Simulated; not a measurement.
**GeAsH2 (doublet): PBE, r2SCAN, PBE0, B3LYP, wB97M-V, B2PLYP, PBE-QIDH, RPA-PBE over vertical spin and charge gaps, cc-pVTZ**

Aim: run GeAsH2 (doublet) with these functionals over vertical spin and charge gaps, and hold them against the top wave-function level at the same points.

Computed with an electronic-structure code, Gaussian basis. Level: cc-pVTZ, all electrons in the functionals, frozen cores in the correlation of double hybrids and RPA.

Plan: PBE, r2SCAN, PBE0, B3LYP, wB97M-V, B2PLYP, PBE-QIDH, RPA-PBE, at charge 0, doublet; charge 0, quartet; charge 1, singlet; charge 1, triplet (not every functional at every point).

3 further runs of the same task are left out: 3 set aside as unsound or not needed.

### 1 The system

The geometry is a PBE0/def2-TZVP stationary point (not a proven minimum). No spin-orbit coupling is included. The filled d shell of Ge, As may be among the frozen orbitals whatever the setting's name suggests; the logs give the count.

4 atoms, charge 0, spin multiplicity 2.

Atoms are counted from 1 here; the program's logs count them from 0.

Bond lengths: Ge1–As2 2.221 Å, Ge1–H3 1.537 Å, Ge1–H4 1.537 Å. Angles: As2–Ge1–H3 124.5°, As2–Ge1–H4 124.5°, H3–Ge1–H4 110.9°.

No dispersion term is added; wB97M-V holds VV10 nonlocal correlation. B3LYP takes the VWN-RPA correlation.

The geometry shown and the zero of energy belong to the point charge 0, doublet. The yardstick, UCCSDT(Q), and other wave-function levels (R restricted, U unrestricted, valence and pair active spaces) come from earlier runs.

### 2 PBE, charge 0, doublet

File in.yaml:

```yaml
crystal:
  periodic: [false, false, false]
  atoms:
    - {symbol: Ge, position_ang: [0.000000, 0.000000, 1.100612]}
    - {symbol: As, position_ang: [0.000000, 0.000000, -1.120153]}
    - {symbol: H, position_ang: [0.000000, 1.266184, 1.971938]}
    - {symbol: H, position_ang: [0.000000, -1.266184, 1.971938]}
basis:
  gaussian: {orbitals: cc-pVTZ}
magnetization: {spin_polarized: true, initial_magnetization: 1}
hamiltonian: {xc: {name: PBE}}
output: {orbitals: {seedname: orbitals}}
```

Launch:

```bash
> dft run in.yaml --threads 2 --pin off --events-out ev --progress --plain --max-ram 24576MiB --backend cuda --devices 0, --max-vram 18GiB
```

Log, shortened:

```text
Functional definition: PBE
  name "PBE"
  cite "Perdew, Burke & Ernzerhof, Phys. Rev. Lett. 77, 3865 (1996) doi:10.1103/PhysRevLett.77.3865"
  parent pbe
[...]
848 factors; their error is unknown
[...]
mean field -117375.41892055 eV, -4313.4670854138 hartree, gradient 3.3e-5 eV, S^2 0.766131; 5 other end points of the search recorded, 0 dependent functions left out
reference -117375.41895295 eV, -4313.4670866045 hartree; 34, 33 occupied and 80, 81 virtual orbitals, 848 factors
Total energy: -117375.41895295 eV, -4313.4670866045 hartree
```

Run time: 7 s. Hardware: 1 × H100 (card shared with other runs) with 2 threads of AMD EPYC 7R13, shared host; peak host memory 0.77 GiB.

From the report: ⟨S²⟩ of the determinant 0.766 (pure doublet: 0.75).

### 3 PBE, charge 0, quartet

Changes to in.yaml since step 2:

```diff
@@ -9,3 +9,3 @@
   gaussian: {orbitals: cc-pVTZ}
-magnetization: {spin_polarized: true, initial_magnetization: 1}
+magnetization: {spin_polarized: true, initial_magnetization: 3}
 hamiltonian: {xc: {name: PBE}}
```

The command is unchanged.

Log, shortened:

```text
Functional definition: PBE
  name "PBE"
  cite "Perdew, Burke & Ernzerhof, Phys. Rev. Lett. 77, 3865 (1996) doi:10.1103/PhysRevLett.77.3865"
  parent pbe
[...]
848 factors; their error is unknown
[...]
mean field -117373.47510621 eV, -4313.3956515544 hartree, gradient 2.5e-5 eV, S^2 3.755832; 0 other end points of the search recorded, 0 dependent functions left out
reference -117373.47514356 eV, -4313.3956529269 hartree; 35, 32 occupied and 79, 82 virtual orbitals, 848 factors
Total energy: -117373.47514356 eV, -4313.3956529269 hartree
```

Run time: 4.4 s. Hardware: 1 × H100 (card shared with other runs) with 2 threads of AMD EPYC 7R13, shared host; peak host memory 0.77 GiB.

From the report: ⟨S²⟩ of the determinant 3.756 (pure quartet: 3.75).

From charge 0, doublet: +44.8 kcal/mol.

### 4 PBE, charge 1, singlet

Changes to in.yaml since step 3:

```diff
@@ -9,3 +9,4 @@
   gaussian: {orbitals: cc-pVTZ}
-magnetization: {spin_polarized: true, initial_magnetization: 3}
+total_charge: 1
+magnetization: {spin_polarized: true, initial_magnetization: 0}
 hamiltonian: {xc: {name: PBE}}
```

Launch:

```bash
> dft run in.yaml --threads 1 --pin off --events-out ev --progress --plain --max-ram 4096MiB --backend cpu
```

Log, shortened:

```text
Functional definition: PBE
  name "PBE"
  cite "Perdew, Burke & Ernzerhof, Phys. Rev. Lett. 77, 3865 (1996) doi:10.1103/PhysRevLett.77.3865"
  parent pbe
[...]
848 factors; their error is unknown
[...]
mean field -117366.87380587 eV, -4313.1530582414 hartree, gradient 2.4e-5 eV, S^2 0.669279; 15 other end points of the search recorded, 0 dependent functions left out
reference -117366.87384156 eV, -4313.1530595530 hartree; 33, 33 occupied and 81, 81 virtual orbitals, 848 factors
Total energy: -117366.87384156 eV, -4313.1530595530 hartree
```

It took 19 s on 1 thread of AMD EPYC 7R13, shared host; peak memory 0.27 GiB.

From the report: ⟨S²⟩ of the determinant 0.669 (pure singlet: 0.00). The determinant is far from a pure spin state, so its energy mixes those of several spin states (harmless only where they are near-degenerate, as at dissociation).

From charge 0, doublet: +197.1 kcal/mol.

### 5 PBE, charge 1, triplet

Changes to in.yaml since step 4:

```diff
@@ -10,3 +10,3 @@
 total_charge: 1
-magnetization: {spin_polarized: true, initial_magnetization: 0}
+magnetization: {spin_polarized: true, initial_magnetization: 2}
 hamiltonian: {xc: {name: PBE}}
```

Launch:

```bash
> dft run in.yaml --threads 2 --pin off --events-out ev --progress --plain --max-ram 24576MiB --backend cuda --devices 0, --max-vram 18GiB
```

Log, shortened:

```text
Functional definition: PBE
  name "PBE"
  cite "Perdew, Burke & Ernzerhof, Phys. Rev. Lett. 77, 3865 (1996) doi:10.1103/PhysRevLett.77.3865"
  parent pbe
[...]
848 factors; their error is unknown
[...]
mean field -117366.88315759 eV, -4313.1534019108 hartree, gradient 1.6e-5 eV, S^2 2.003177; 0 other end points of the search recorded, 0 dependent functions left out
reference -117366.88319494 eV, -4313.1534032832 hartree; 34, 32 occupied and 80, 82 virtual orbitals, 848 factors
Total energy: -117366.88319494 eV, -4313.1534032832 hartree
```

Run time: 3.1 s. Hardware: 1 × H100 (card shared with other runs) with 2 threads of AMD EPYC 7R13, shared host; peak host memory 0.77 GiB.

From the report: ⟨S²⟩ of the determinant 2.003 (pure triplet: 2.00).

From charge 0, doublet: +196.8 kcal/mol.

### 6 r2SCAN, charge 0, doublet

Changes to in.yaml since step 5:

```diff
@@ -9,5 +9,4 @@
   gaussian: {orbitals: cc-pVTZ}
-total_charge: 1
-magnetization: {spin_polarized: true, initial_magnetization: 2}
-hamiltonian: {xc: {name: PBE}}
-output: {orbitals: {seedname: orbitals}}
+magnetization: {spin_polarized: true, initial_magnetization: 1}
+hamiltonian: {xc: {name: r2SCAN}}
+output: {forces: true}
```

Same command.

Log:

```text
Functional definition: r2SCAN
  name "r2SCAN"
  cite "Furness, Kaplan, Ning, Perdew & Sun, J. Phys. Chem. Lett. 11, 8208 (2020) doi:10.1021/acs.jpclett.0c02405"
  cite "Furness, Kaplan, Ning, Perdew & Sun, J. Phys. Chem. Lett. 11, 9248 (2020) doi:10.1021/acs.jpclett.0c03077"
  parent r2scan
  parameter k0 = 0.174
  parameter k1 = 0.065
  parameter a1 = 4.9479
  exchange = r2scan_x(k0 = k0, k1 = k1, a1 = a1)
  correlation = r2scan_c
848 factors; their error is unknown
mean field evaluation 1: about -117392.0769 eV, gradient 1.2e1 eV
mean field evaluation 2: about -117392.4877 eV, gradient 8.2e0 eV
mean field evaluation 4: about -117392.6650 eV, gradient 2.0e0 eV
mean field evaluation 8: about -117392.7008 eV, gradient 1.4e-1 eV
mean field evaluation 16: about -117392.6934 eV, gradient 1.4e-3 eV
mean field -117392.69343933 eV, -4314.1019122697 hartree, gradient 3.2e-5 eV, S^2 0.797595; 2 other end points of the search recorded, 0 dependent functions left out
the calculation of the forces begins
reference -117392.69345173 eV, -4314.1019127254 hartree; 34, 33 occupied and 80, 81 virtual orbitals, 848 factors
Total energy: -117392.69345173 eV, -4314.1019127254 hartree
Atom 0 at     0.000000     0.000000     1.100612 Å, force     0.000000     0.000000     0.104870 eV/Å
Atom 1 at     0.000000     0.000000    -1.120153 Å, force     0.000000    -0.000000    -0.026005 eV/Å
Atom 2 at     0.000000     1.266184     1.971938 Å, force    -0.000000    -0.064409    -0.039432 eV/Å
Atom 3 at     0.000000    -1.266184     1.971938 Å, force    -0.000000     0.064409    -0.039432 eV/Å
Dipole moment:     0.000000    -0.000000     0.262114 e Å
```

Wall time 7.5 s (1 × H100 (card shared with other runs) with 2 threads of AMD EPYC 7R13, shared host); peak host memory 0.8 GiB.

From the report: ⟨S²⟩ of the determinant 0.798 (pure doublet: 0.75).

### 7 r2SCAN, charge 0, quartet

Changes to in.yaml since step 6:

```diff
@@ -9,4 +9,3 @@
   gaussian: {orbitals: cc-pVTZ}
-magnetization: {spin_polarized: true, initial_magnetization: 1}
+magnetization: {spin_polarized: true, initial_magnetization: 3}
 hamiltonian: {xc: {name: r2SCAN}}
-output: {forces: true}
```

Same command.

Log, shortened:

```text
Functional definition: r2SCAN
  name "r2SCAN"
  cite "Furness, Kaplan, Ning, Perdew & Sun, J. Phys. Chem. Lett. 11, 8208 (2020) doi:10.1021/acs.jpclett.0c02405"
  cite "Furness, Kaplan, Ning, Perdew & Sun, J. Phys. Chem. Lett. 11, 9248 (2020) doi:10.1021/acs.jpclett.0c03077"
  parent r2scan
[...]
848 factors; their error is unknown
[...]
mean field -117390.91861193 eV, -4314.0366885658 hartree, gradient 3.3e-5 eV, S^2 3.763229; 0 other end points of the search recorded, 0 dependent functions left out
reference -117390.91862513 eV, -4314.0366890510 hartree; 35, 32 occupied and 79, 82 virtual orbitals, 848 factors
Total energy: -117390.91862513 eV, -4314.0366890510 hartree
```

Wall time 5 s (1 × H100 (card shared with other runs) with 2 threads of AMD EPYC 7R13, shared host); peak host memory 0.8 GiB.

From the report: ⟨S²⟩ of the determinant 3.763 (pure quartet: 3.75).

From charge 0, doublet: +40.9 kcal/mol.

### 8 r2SCAN, charge 1, singlet

Changes to in.yaml since step 7:

```diff
@@ -9,3 +9,5 @@
   gaussian: {orbitals: cc-pVTZ}
-magnetization: {spin_polarized: true, initial_magnetization: 3}
+total_charge: 1
+magnetization: {spin_polarized: true, initial_magnetization: 0}
 hamiltonian: {xc: {name: r2SCAN}}
+output: {forces: true}
```

Launch:

```bash
> dft run in.yaml --threads 1 --pin off --events-out ev --progress --plain --max-ram 4096MiB --backend cpu
```

Log:

```text
Functional definition: r2SCAN
  name "r2SCAN"
  cite "Furness, Kaplan, Ning, Perdew & Sun, J. Phys. Chem. Lett. 11, 8208 (2020) doi:10.1021/acs.jpclett.0c02405"
  cite "Furness, Kaplan, Ning, Perdew & Sun, J. Phys. Chem. Lett. 11, 9248 (2020) doi:10.1021/acs.jpclett.0c03077"
  parent r2scan
  parameter k0 = 0.174
  parameter k1 = 0.065
  parameter a1 = 4.9479
  exchange = r2scan_x(k0 = k0, k1 = k1, a1 = a1)
  correlation = r2scan_c
848 factors; their error is unknown
mean field evaluation 1: about -117382.5580 eV, gradient 1.3e1 eV
mean field evaluation 2: about -117378.7977 eV, gradient 2.4e1 eV
mean field evaluation 4: about -117383.7347 eV, gradient 1.3e0 eV
mean field evaluation 8: about -117383.7441 eV, gradient 1.3e-2 eV
mean field evaluation 16: about -117383.8282 eV, gradient 7.4e-1 eV
mean field evaluation 32: about -117383.7341 eV, gradient 1.4e-5 eV
mean field evaluation 64: about -117383.7341 eV, gradient 8.9e-5 eV
mean field evaluation 96: about -117382.8783 eV, gradient 4.3e0 eV
mean field -117384.06214959 eV, -4313.7847182224 hartree, gradient 1.5e-5 eV, S^2 0.801522; 12 other end points of the search recorded, 0 dependent functions left out
the calculation of the forces begins
reference -117384.06216302 eV, -4313.7847187161 hartree; 33, 33 occupied and 81, 81 virtual orbitals, 848 factors
Total energy: -117384.06216302 eV, -4313.7847187161 hartree
Atom 0 at     0.000000     0.000000     1.100612 Å, force     0.000000     0.000000     1.903184 eV/Å
Atom 1 at     0.000000     0.000000    -1.120153 Å, force     0.000000    -0.000000    -1.429631 eV/Å
Atom 2 at     0.000000     1.266184     1.971938 Å, force     0.000000    -0.042258    -0.236776 eV/Å
Atom 3 at     0.000000    -1.266184     1.971938 Å, force    -0.000000     0.042258    -0.236776 eV/Å
Dipole moment:     0.000000    -0.000000     0.259187 e Å
```

It took 55 s on 1 thread of AMD EPYC 7R13, shared host; peak memory 0.31 GiB.

From the report: ⟨S²⟩ of the determinant 0.802 (pure singlet: 0.00). The determinant is far from a pure spin state, so its energy mixes those of several spin states (harmless only where they are near-degenerate, as at dissociation).

From charge 0, doublet: +199.0 kcal/mol.

### 9 r2SCAN, charge 1, triplet

Changes to in.yaml since step 8:

```diff
@@ -10,4 +10,3 @@
 total_charge: 1
-magnetization: {spin_polarized: true, initial_magnetization: 0}
+magnetization: {spin_polarized: true, initial_magnetization: 2}
 hamiltonian: {xc: {name: r2SCAN}}
-output: {forces: true}
```

Launch:

```bash
> dft run in.yaml --threads 2 --pin off --events-out ev --progress --plain --max-ram 24576MiB --backend cuda --devices 0, --max-vram 18GiB
```

Log, shortened:

```text
Functional definition: r2SCAN
  name "r2SCAN"
  cite "Furness, Kaplan, Ning, Perdew & Sun, J. Phys. Chem. Lett. 11, 8208 (2020) doi:10.1021/acs.jpclett.0c02405"
  cite "Furness, Kaplan, Ning, Perdew & Sun, J. Phys. Chem. Lett. 11, 9248 (2020) doi:10.1021/acs.jpclett.0c03077"
  parent r2scan
[...]
848 factors; their error is unknown
[...]
mean field -117384.12095480 eV, -4313.7868792740 hartree, gradient 3.1e-5 eV, S^2 2.007072; 0 other end points of the search recorded, 0 dependent functions left out
reference -117384.12096853 eV, -4313.7868797785 hartree; 34, 32 occupied and 80, 82 virtual orbitals, 848 factors
Total energy: -117384.12096853 eV, -4313.7868797785 hartree
```

Run time: 4.5 s. Hardware: 1 × H100 (card shared with other runs) with 2 threads of AMD EPYC 7R13, shared host; peak host memory 0.79 GiB.

From the report: ⟨S²⟩ of the determinant 2.007 (pure triplet: 2.00).

From charge 0, doublet: +197.7 kcal/mol.

### 10 PBE0, charge 0, doublet

Changes to in.yaml since step 9:

```diff
@@ -9,4 +9,4 @@
   gaussian: {orbitals: cc-pVTZ}
-total_charge: 1
-magnetization: {spin_polarized: true, initial_magnetization: 2}
-hamiltonian: {xc: {name: r2SCAN}}
+magnetization: {spin_polarized: true, initial_magnetization: 1}
+hamiltonian: {xc: {name: PBE0}}
+output: {forces: true, orbitals: {seedname: orbitals}}
```

The command is unchanged.

Log:

```text
Functional definition: PBE0
  name "PBE0"
  cite "Adamo & Barone, J. Chem. Phys. 110, 6158 (1999) doi:10.1063/1.478522"
  cite "Perdew, Burke & Ernzerhof, Phys. Rev. Lett. 77, 3865 (1996) doi:10.1103/PhysRevLett.77.3865"
  parent pbe
  parameter a = 0.25
  parameter kappa = 0.804
  parameter beta = 0.06672455060314922
  exchange = (1 - a)*pbe_x(kappa = kappa, mu = beta*pi^2/3) + a*exact_x
  correlation = pbe_c(beta = beta)
719 factors; integrals over basis functions are off by at most 1.3e-3 eV
mean field evaluation 1: about -117378.2069 eV, gradient 9.8e0 eV
mean field evaluation 2: about -117378.4766 eV, gradient 6.5e0 eV
mean field evaluation 4: about -117378.5887 eV, gradient 1.1e0 eV
mean field evaluation 8: about -117378.6255 eV, gradient 9.3e-2 eV
mean field evaluation 16: about -117378.6270 eV, gradient 2.2e-4 eV
mean field evaluation 32: about -117378.5163 eV, gradient 1.7e0 eV
mean field -117378.62700513 eV, -4313.5849803475 hartree, gradient 1.4e-5 eV, S^2 0.789331; 3 other end points of the search recorded, 0 dependent functions left out
the calculation of the forces begins
reference -117378.62702953 eV, -4313.5849812441 hartree; 34, 33 occupied and 80, 81 virtual orbitals, 719 factors
Total energy: -117378.62702953 eV, -4313.5849812441 hartree
Atom 0 at     0.000000     0.000000     1.100612 Å, force    -0.000000     0.000000     0.065808 eV/Å
Atom 1 at     0.000000     0.000000    -1.120153 Å, force     0.000000    -0.000000    -0.037557 eV/Å
Atom 2 at     0.000000     1.266184     1.971938 Å, force    -0.000000    -0.016287    -0.014125 eV/Å
Atom 3 at     0.000000    -1.266184     1.971938 Å, force     0.000000     0.016287    -0.014125 eV/Å
Dipole moment:     0.000000    -0.000000     0.272771 e Å
```

It took 4.7 s on 1 × H100 (card shared with other runs) with 2 threads of AMD EPYC 7R13, shared host; peak host memory 0.79 GiB.

From the report: ⟨S²⟩ of the determinant 0.789 (pure doublet: 0.75).

### 11 PBE0, charge 0, quartet

Changes to in.yaml since step 10:

```diff
@@ -9,4 +9,4 @@
   gaussian: {orbitals: cc-pVTZ}
-magnetization: {spin_polarized: true, initial_magnetization: 1}
+magnetization: {spin_polarized: true, initial_magnetization: 3}
 hamiltonian: {xc: {name: PBE0}}
-output: {forces: true, orbitals: {seedname: orbitals}}
+output: {orbitals: {seedname: orbitals}}
```

The command is unchanged.

Log, shortened:

```text
Functional definition: PBE0
  name "PBE0"
  cite "Adamo & Barone, J. Chem. Phys. 110, 6158 (1999) doi:10.1063/1.478522"
  cite "Perdew, Burke & Ernzerhof, Phys. Rev. Lett. 77, 3865 (1996) doi:10.1103/PhysRevLett.77.3865"
  parent pbe
[...]
719 factors; integrals over basis functions are off by at most 1.3e-3 eV
[...]
mean field -117376.86343761 eV, -4313.5201704366 hartree, gradient 8.7e-5 eV, S^2 3.758992; 0 other end points of the search recorded, 0 dependent functions left out
reference -117376.86346558 eV, -4313.5201714645 hartree; 35, 32 occupied and 79, 82 virtual orbitals, 719 factors
Total energy: -117376.86346558 eV, -4313.5201714645 hartree
```

Wall time 5.5 s (1 × H100 (card shared with other runs) with 2 threads of AMD EPYC 7R13, shared host); peak host memory 0.78 GiB.

From the report: ⟨S²⟩ of the determinant 3.759 (pure quartet: 3.75).

From charge 0, doublet: +40.7 kcal/mol.

### 12 PBE0, charge 1, singlet

Changes to in.yaml since step 11:

```diff
@@ -9,4 +9,5 @@
   gaussian: {orbitals: cc-pVTZ}
-magnetization: {spin_polarized: true, initial_magnetization: 3}
+total_charge: 1
+magnetization: {spin_polarized: true, initial_magnetization: 0}
 hamiltonian: {xc: {name: PBE0}}
-output: {orbitals: {seedname: orbitals}}
+output: {forces: true, orbitals: {seedname: orbitals}}
```

Launch:

```bash
> dft run in.yaml --threads 1 --pin off --events-out ev --progress --plain --max-ram 4096MiB --backend cpu
```

Log:

```text
Functional definition: PBE0
  name "PBE0"
  cite "Adamo & Barone, J. Chem. Phys. 110, 6158 (1999) doi:10.1063/1.478522"
  cite "Perdew, Burke & Ernzerhof, Phys. Rev. Lett. 77, 3865 (1996) doi:10.1103/PhysRevLett.77.3865"
  parent pbe
  parameter a = 0.25
  parameter kappa = 0.804
  parameter beta = 0.06672455060314922
  exchange = (1 - a)*pbe_x(kappa = kappa, mu = beta*pi^2/3) + a*exact_x
  correlation = pbe_c(beta = beta)
719 factors; integrals over basis functions are off by at most 1.3e-3 eV
mean field evaluation 1: about -117368.9683 eV, gradient 1.1e1 eV
mean field evaluation 2: about -117368.5812 eV, gradient 1.2e1 eV
mean field evaluation 4: about -117369.7972 eV, gradient 6.2e-1 eV
mean field evaluation 8: about -117369.8203 eV, gradient 6.4e-2 eV
mean field evaluation 16: about -117369.8203 eV, gradient 4.4e-5 eV
mean field evaluation 32: about -117369.7990 eV, gradient 1.3e-2 eV
mean field -117370.06631811 eV, -4313.2703809024 hartree, gradient 1.2e-5 eV, S^2 0.763758; 6 other end points of the search recorded, 0 dependent functions left out
the calculation of the forces begins
reference -117370.06634505 eV, -4313.2703818921 hartree; 33, 33 occupied and 81, 81 virtual orbitals, 719 factors
Total energy: -117370.06634505 eV, -4313.2703818921 hartree
Atom 0 at     0.000000     0.000000     1.100612 Å, force    -0.000000     0.000000     1.929581 eV/Å
Atom 1 at     0.000000     0.000000    -1.120153 Å, force     0.000000    -0.000000    -1.476560 eV/Å
Atom 2 at     0.000000     1.266184     1.971938 Å, force     0.000000     0.013070    -0.226510 eV/Å
Atom 3 at     0.000000    -1.266184     1.971938 Å, force    -0.000000    -0.013070    -0.226510 eV/Å
Dipole moment:     0.000000    -0.000000     0.261345 e Å
```

Wall time 16 s (1 thread of AMD EPYC 7R13, shared host); peak memory 0.35 GiB.

From the report: ⟨S²⟩ of the determinant 0.764 (pure singlet: 0.00). The determinant is far from a pure spin state, so its energy mixes those of several spin states (harmless only where they are near-degenerate, as at dissociation).

From charge 0, doublet: +197.4 kcal/mol.

### 13 PBE0, charge 1, triplet

Changes to in.yaml since step 12:

```diff
@@ -10,4 +10,4 @@
 total_charge: 1
-magnetization: {spin_polarized: true, initial_magnetization: 0}
+magnetization: {spin_polarized: true, initial_magnetization: 2}
 hamiltonian: {xc: {name: PBE0}}
-output: {forces: true, orbitals: {seedname: orbitals}}
+output: {orbitals: {seedname: orbitals}}
```

Launch:

```bash
> dft run in.yaml --threads 2 --pin off --events-out ev --progress --plain --max-ram 24576MiB --backend cuda --devices 0, --max-vram 18GiB
```

Log, shortened:

```text
Functional definition: PBE0
  name "PBE0"
  cite "Adamo & Barone, J. Chem. Phys. 110, 6158 (1999) doi:10.1063/1.478522"
  cite "Perdew, Burke & Ernzerhof, Phys. Rev. Lett. 77, 3865 (1996) doi:10.1103/PhysRevLett.77.3865"
  parent pbe
[...]
719 factors; integrals over basis functions are off by at most 1.3e-3 eV
[...]
mean field -117370.17103147 eV, -4313.2742290473 hartree, gradient 2.0e-5 eV, S^2 2.004616; 0 other end points of the search recorded, 0 dependent functions left out
reference -117370.17105967 eV, -4313.2742300836 hartree; 34, 32 occupied and 80, 82 virtual orbitals, 719 factors
Total energy: -117370.17105967 eV, -4313.2742300836 hartree
```

Run time: 3.2 s. Hardware: 1 × H100 (card shared with other runs) with 2 threads of AMD EPYC 7R13, shared host; peak host memory 0.77 GiB.

From the report: ⟨S²⟩ of the determinant 2.005 (pure triplet: 2.00).

From charge 0, doublet: +195.0 kcal/mol.

(Continued in part 2 of 3.)
